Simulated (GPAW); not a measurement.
**TeAs: equation of state with r2SCAN**

The system is TeAs.

```xyz
2
Lattice="0.0000 2.9677 2.9677 2.9677 0.0000 2.9677 2.9677 2.9677 0.0000" Properties=species:S:1:pos:R:3 pbc="T T T"
Te    2.9677    2.9677    2.9677
As    0.0000    0.0000    0.0000
```

The cell comes from a database or a generator and needn't be the stable form of this composition.

```yaml
Program: GPAW 26.7.0
Task: equation of state
Functional: r2SCAN
Potentials_or_basis: GPAW PAW data sets (gpaw-data 1.2.1)
Cutoff: 600 eV
Basis: pw
k_mesh: 8 × 8 × 8
Occupations: fermi-dirac, width 0.05 eV
Spin: no spin polarisation
Maxiter: 150
Eos_scales: "[0.94, 0.96, 0.98, 1.0, 1.02, 1.04, 1.06]"
```

```yaml
Equilibrium_volume: "25.61 Å³/atom (rough: see the caveat)"
Bulk_modulus: 68 GPa (rough)
```

Energy against volume, from the lowest point:
| volume (Å³/atom) | energy (meV/atom) |
| --- | --- |
| 24.568 | 9.57 |
| 25.091 | 2.26 |
| 25.614 | 0.00 |
| 26.136 | 2.20 |
| 26.659 | 8.48 |
| 27.182 | 18.38 |
| 27.705 | 31.57 |

Run time: 3.8 min on 1 thread of Arm Neoverse V2, on a shared host, peak memory 0.7 GiB.

Caveat: the PAW data sets were made with another functional, which shifts forces and pressure a little. Spin-orbit coupling is left out, which matters for the levels of Te.
